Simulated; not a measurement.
# The scandium atom (doublet): density functionals in def2-SVP, part 2 of 2

Gaussian basis; def2-SVP, all electrons in the functionals, frozen cores in the correlation of double hybrids and RPA. The steps go on from the part before.

## 12. BHLYP (unrestricted)

Contents of in.yaml:

```yaml
crystal:
  periodic: [false, false, false]
  atoms:
    - {symbol: Sc, position_ang: [0.000000, 0.000000, 0.000000]}
basis:
  gaussian: {orbitals: def2-SVP}
magnetization: {spin_polarized: true, initial_magnetization: 1}
hamiltonian: {xc: {name: BHLYP}}
```

The run is started by

```bash
$ dft run in.yaml --threads 1 --pin off --events-out ev --progress --plain --max-ram 2393MiB
```

Output, shortened:

```text
Functional definition: BHLYP
  name "BHLYP"
  cite "Becke, J. Chem. Phys. 98, 1372 (1993) doi:10.1063/1.464304"
  cite "Becke, Phys. Rev. A 38, 3098 (1988) doi:10.1103/PhysRevA.38.3098"
  cite "Lee, Yang & Parr, Phys. Rev. B 37, 785 (1988) doi:10.1103/PhysRevB.37.785"
[...]
230 factors; integrals over basis functions are off by at most 1.1e-4 eV
[...]
mean field -20694.69974849 eV, -760.5161883858 hartree, gradient 6.4e-6 eV, S^2 0.756586; 6 other end points of the search recorded, 0 dependent functions left out
reference -20694.69984932 eV, -760.5161920912 hartree; 11, 10 occupied and 20, 21 virtual orbitals, 230 factors
Total energy: -20694.69984932 eV, -760.5161920912 hartree
```

It took 2.9 s on 1 thread of Intel Xeon 6975P-C, shared host.

From the report: ⟨S²⟩ of the determinant 0.757 (pure doublet: 0.75).

## 13. CAM-B3LYP (unrestricted)

Changes to in.yaml since step 12:

```diff
@@ -7,2 +7,2 @@
 magnetization: {spin_polarized: true, initial_magnetization: 1}
-hamiltonian: {xc: {name: BHLYP}}
+hamiltonian: {xc: {name: CAM-B3LYP}}
```

Launched as before.

Output, shortened:

```text
Functional definition: CAM-B3LYP
  name "CAM-B3LYP"
  cite "Yanai, Tew & Handy, Chem. Phys. Lett. 393, 51 (2004) doi:10.1016/j.cplett.2004.06.011"
  cite "Iikura, Tsuneda, Yanai & Hirao, J. Chem. Phys. 115, 3540 (2001) doi:10.1063/1.1383587"
  cite "Becke, Phys. Rev. A 38, 3098 (1988) doi:10.1103/PhysRevA.38.3098"
  cite "Lee, Yang & Parr, Phys. Rev. B 37, 785 (1988) doi:10.1103/PhysRevB.37.785"
  cite "Vosko, Wilk & Nusair, Can. J. Phys. 58, 1200 (1980) doi:10.1139/p80-159"
[...]
  # Exact exchange under (alpha + beta erf(omega r))/r, Becke's under what is left of 1/r.
[...]
230 factors; integrals over basis functions are off by at most 1.1e-4 eV
75 factors; integrals over basis functions are off by at most 1.1e-4 eV
[...]
mean field -20695.39109696 eV, -760.5415949732 hartree, gradient 8.9e-6 eV, S^2 0.766760; 5 other end points of the search recorded, 0 dependent functions left out
reference -20695.39117149 eV, -760.5415977124 hartree; 11, 10 occupied and 20, 21 virtual orbitals, 230 factors
Total energy: -20695.39117149 eV, -760.5415977124 hartree
```

Wall time 1.9 s (1 thread of Intel Xeon 6975P-C, shared host).

From the report: ⟨S²⟩ of the determinant 0.767 (pure doublet: 0.75).

## 14. wB97X-V (unrestricted)

Changes to in.yaml since step 13:

```diff
@@ -7,2 +7,2 @@
 magnetization: {spin_polarized: true, initial_magnetization: 1}
-hamiltonian: {xc: {name: CAM-B3LYP}}
+hamiltonian: {xc: {name: wB97X-V}}
```

Launched as before.

Output, shortened:

```text
Functional definition: wB97X-V
  name "wB97X-V"
  cite "Mardirossian & Head-Gordon, Phys. Chem. Chem. Phys. 16, 9904 (2014) doi:10.1039/C3CP54374A"
  cite "Becke, J. Chem. Phys. 107, 8554 (1997) doi:10.1063/1.475007"
  cite "Vydrov & Van Voorhis, J. Chem. Phys. 133, 244103 (2010) doi:10.1063/1.3521275"
[...]
      + integral(e_c_pw_opposite_spin*poly(b97_u_opposite, cos0, cos1)) + vv10(b, c)
230 factors; integrals over basis functions are off by at most 1.1e-4 eV
61 factors; integrals over basis functions are off by at most 1.2e-4 eV
[...]
mean field -20691.52615932 eV, -760.3995611347 hartree, gradient 8.9e-6 eV, S^2 0.756916; 5 other end points of the search recorded, 0 dependent functions left out
reference -20691.52615793 eV, -760.3995610837 hartree; 11, 10 occupied and 20, 21 virtual orbitals, 230 factors
Total energy: -20691.52615793 eV, -760.3995610837 hartree
```

Wall time 13 s (1 thread of Intel Xeon 6975P-C, shared host).

From the report: ⟨S²⟩ of the determinant 0.757 (pure doublet: 0.75).

## 15. wB97M-V (unrestricted)

Changes to in.yaml since step 14:

```diff
@@ -7,2 +7,3 @@
 magnetization: {spin_polarized: true, initial_magnetization: 1}
-hamiltonian: {xc: {name: wB97X-V}}
+hamiltonian: {xc: {name: wB97M-V}}
+output: {orbitals: {seedname: orbitals}}
```

The command is unchanged.

Output, shortened:

```text
Functional definition: wB97M-V
  name "wB97M-V"
  cite "Mardirossian & Head-Gordon, J. Chem. Phys. 144, 214110 (2016) doi:10.1063/1.4952647"
  cite "Becke, J. Chem. Phys. 107, 8554 (1997) doi:10.1063/1.475007"
  cite "Vydrov & Van Voorhis, J. Chem. Phys. 133, 244103 (2010) doi:10.1063/1.3521275"
  # Of w^i u^j: cxij and so on, Table III.
[...]
  gx(w, u) = 1 - cx + cx01*u + cx10*w
  gss(w, u) = css00 + css04*u^4 + css10*w + css20*w^2 + css43*w^4*u^3
  gos(w, u) = cos00 + cos10*w + (cos20 + cos21*u)*w^2 + (cos60 + cos61*u)*w^6
[...]
      + integral(e_c_pw_mod_opposite_spin*gos(b97_w_opposite, b97_u_opposite)) + vv10(b, c)
230 factors; integrals over basis functions are off by at most 1.1e-4 eV
61 factors; integrals over basis functions are off by at most 1.2e-4 eV
[...]
mean field -20693.56362259 eV, -760.4744365289 hartree, gradient 5.4e-6 eV, S^2 0.754349; 6 other end points of the search recorded, 0 dependent functions left out
reference -20693.56365855 eV, -760.4744378505 hartree; 11, 10 occupied and 20, 21 virtual orbitals, 230 factors
Total energy: -20693.56365855 eV, -760.4744378505 hartree
```

Run time: 15 s. Hardware: 1 thread of Intel Xeon 6975P-C, shared host.

From the report: ⟨S²⟩ of the determinant 0.754 (pure doublet: 0.75).

## 16. HSE06 (unrestricted)

Changes to in.yaml since step 15:

```diff
@@ -7,3 +7,2 @@
 magnetization: {spin_polarized: true, initial_magnetization: 1}
-hamiltonian: {xc: {name: wB97M-V}}
-output: {orbitals: {seedname: orbitals}}
+hamiltonian: {xc: {name: HSE06}}
```

Same command.

Output, shortened:

```text
Functional definition: HSE06
  name "HSE06"
  cite "Heyd, Scuseria & Ernzerhof, J. Chem. Phys. 118, 8207 (2003) doi:10.1063/1.1564060"
  cite "Krukau, Vydrov, Izmaylov & Scuseria, J. Chem. Phys. 125, 224106 (2006) doi:10.1063/1.2404663"
  cite "Heyd & Scuseria, J. Chem. Phys. 120, 7274 (2004) doi:10.1063/1.1668634"
  cite "Ernzerhof & Perdew, J. Chem. Phys. 109, 3313 (1998) doi:10.1063/1.476928"
  cite "Perdew, Burke & Ernzerhof, Phys. Rev. Lett. 77, 3865 (1996) doi:10.1103/PhysRevLett.77.3865"
  parent pbe
[...]
  # The whole range is PBE's own exchange, as in plane waves. The composition of these papers is wPBEh.
[...]
230 factors; integrals over basis functions are off by at most 1.1e-4 eV
35 factors; integrals over basis functions are off by at most 7.3e-6 eV
[...]
mean field -20689.15207647 eV, -760.3123151993 hartree, gradient 1.8e-6 eV, S^2 0.817242; 6 other end points of the search recorded, 0 dependent functions left out
reference -20689.15210793 eV, -760.3123163556 hartree; 11, 10 occupied and 20, 21 virtual orbitals, 230 factors
Total energy: -20689.15210793 eV, -760.3123163556 hartree
```

Wall time 2.2 s (1 thread of Intel Xeon 6975P-C, shared host).

From the report: ⟨S²⟩ of the determinant 0.817 (pure doublet: 0.75).

## 17. B2PLYP (unrestricted)

Changes to in.yaml since step 16:

```diff
@@ -7,2 +7,3 @@
 magnetization: {spin_polarized: true, initial_magnetization: 1}
-hamiltonian: {xc: {name: HSE06}}
+hamiltonian: {xc: {name: B2PLYP}}
+correlation: {electrons: outside_noble_gas}
```

Same command.

Output, shortened:

```text
Functional definition: B2PLYP
  name "B2PLYP"
  cite "Grimme, J. Chem. Phys. 124, 034108 (2006) doi:10.1063/1.2148954"
  cite "Becke, Phys. Rev. A 38, 3098 (1988) doi:10.1103/PhysRevA.38.3098"
  cite "Lee, Yang & Parr, Phys. Rev. B 37, 785 (1988) doi:10.1103/PhysRevB.37.785"
[...]
230 factors; integrals over basis functions are off by at most 1.1e-4 eV
[...]
mean field -20688.21012311 eV, -760.2776990518 hartree, gradient 2.8e-6 eV, S^2 0.760485; 6 other end points of the search recorded, 0 dependent functions left out
9 core orbitals not correlated: weight in the atoms' cores, before any rotation towards them, 1.000 or more for the frozen orbitals, at most 0.000 for the correlated occupied ones
reference -20688.21021659 eV, -760.2777024871 hartree; 2, 1 occupied and 20, 21 virtual orbitals, 230 factors
second order -0.86593853 eV of doubles, -0.00000000 eV of singles
Total energy: -20688.44401999 eV, -760.2862946037 hartree
```

Wall time 3 s (1 thread of Intel Xeon 6975P-C, shared host).

From the report: ⟨S²⟩ of the determinant 0.760 (pure doublet: 0.75).

## 18. PBE-QIDH (unrestricted)

Changes to in.yaml since step 17:

```diff
@@ -7,3 +7,3 @@
 magnetization: {spin_polarized: true, initial_magnetization: 1}
-hamiltonian: {xc: {name: B2PLYP}}
+hamiltonian: {xc: {name: PBE-QIDH}}
 correlation: {electrons: outside_noble_gas}
```

Same command.

Output, shortened:

```text
Functional definition: PBE-QIDH
  name "PBE-QIDH"
  cite "Brémond, Sancho-García, Pérez-Jiménez & Adamo, J. Chem. Phys. 141, 031101 (2014) doi:10.1063/1.4890314"
  cite "Perdew, Burke & Ernzerhof, Phys. Rev. Lett. 77, 3865 (1996) doi:10.1103/PhysRevLett.77.3865"
[...]
230 factors; integrals over basis functions are off by at most 1.1e-4 eV
[...]
mean field -20684.01417845 eV, -760.1235009297 hartree, gradient 2.5e-6 eV, S^2 0.761425; 6 other end points of the search recorded, 0 dependent functions left out
9 core orbitals not correlated: weight in the atoms' cores, before any rotation towards them, 1.000 or more for the frozen orbitals, at most 0.000 for the correlated occupied ones
reference -20684.01418768 eV, -760.1235012690 hartree; 2, 1 occupied and 20, 21 virtual orbitals, 230 factors
second order -0.76480179 eV of doubles, -0.00000000 eV of singles
Total energy: -20684.26912162 eV, -760.1328699182 hartree
```

Wall time 3.3 s (1 thread of Intel Xeon 6975P-C, shared host).

From the report: ⟨S²⟩ of the determinant 0.761 (pure doublet: 0.75).

## 19. RPA-PBE

Contents of in.yaml:

```yaml
crystal:
  periodic: [false, false, false]
  atoms:
    - {symbol: Sc, position_ang: [0.000000, 0.000000, 0.000000]}
basis:
  gaussian: {orbitals: def2-SVP}
magnetization: {spin_polarized: true, initial_magnetization: 1}
hamiltonian: {xc: {name: PBE}}
correlation: {method: rpa, electrons: outside_noble_gas}
```

Same command.

Output, shortened:

```text
Functional definition: PBE
  name "PBE"
  cite "Perdew, Burke & Ernzerhof, Phys. Rev. Lett. 77, 3865 (1996) doi:10.1103/PhysRevLett.77.3865"
  parent pbe
[...]
230 factors; integrals over basis functions are off by at most 1.1e-4 eV
[...]
mean field -20688.22030575 eV, -760.2780732571 hartree, gradient 3.8e-6 eV, S^2 0.988013; 10 other end points of the search recorded, 0 dependent functions left out
9 core orbitals not correlated: weight in the atoms' cores, before any rotation towards them, 1.000 or more for the frozen orbitals, at most 0.000 for the correlated occupied ones
reference -20670.26848629 eV, -759.6183560598 hartree; 2, 1 occupied and 20, 21 virtual orbitals, 230 factors
Total energy: -20672.50341946 eV, -759.7004883391 hartree
```

Run time: 3.9 s. Hardware: 1 thread of Intel Xeon 6975P-C, shared host.

From the report: ⟨S²⟩ of the determinant 0.988 (pure doublet: 0.75).

## 20. Side by side

| functional | energy (eV) | ⟨S²⟩ | time |
| --- | --- | --- | --- |
| SPW92 | -20641.1491 | 0.904 | 2 s |
| PBE | -20688.2204 | 0.988 | 3.5 s |
| BLYP | -20694.9404 | 0.943 | 7 s |
| revPBE | -20691.6521 | 1.043 | 3.9 s |
| r2SCAN | -20693.3971 | 1.144 | 8.5 s |
| B97M-V | -20689.1379 | 0.890 | 18 s |
| PBE0 | -20689.3733 | 0.821 | 1.7 s |
| B3LYP | -20695.1152 | 0.801 | 1.9 s |
| r2SCANh | -20693.3490 | 1.072 | 2.2 s |
| r2SCAN0 | -20693.2963 | 0.956 | 3.2 s |
| BHLYP | -20694.6998 | 0.757 | 2.9 s |
| CAM-B3LYP | -20695.3912 | 0.767 | 1.9 s |
| wB97X-V | -20691.5262 | 0.757 | 13 s |
| wB97M-V | -20693.5637 | 0.754 | 15 s |
| HSE06 | -20689.1521 | 0.817 | 2.2 s |
| B2PLYP | -20688.4440 | 0.760 | 3 s |
| PBE-QIDH | -20684.2691 | 0.761 | 3.3 s |
| RPA-PBE | -20672.5034 | 0.988 | 3.9 s |

Orbital levels of the runs that wrote orbitals: PBE HOMO -3.48, LUMO -3.05 eV; PBE0 HOMO -4.54, LUMO -1.71 eV; wB97M-V HOMO -6.14, LUMO 0.82 eV.

## 21. What came out

What follows sums up all 2 parts.

| quantity | value |
| --- | --- |
| spread of total energies | 54.2 eV |
| quickest, slowest | PBE0 1.7 s, B97M-V 18 s |

In words: Total energies of different functionals can't be ranked; only differences within one functional count. These atomic energies are the zero for atomisation energies at the same level.
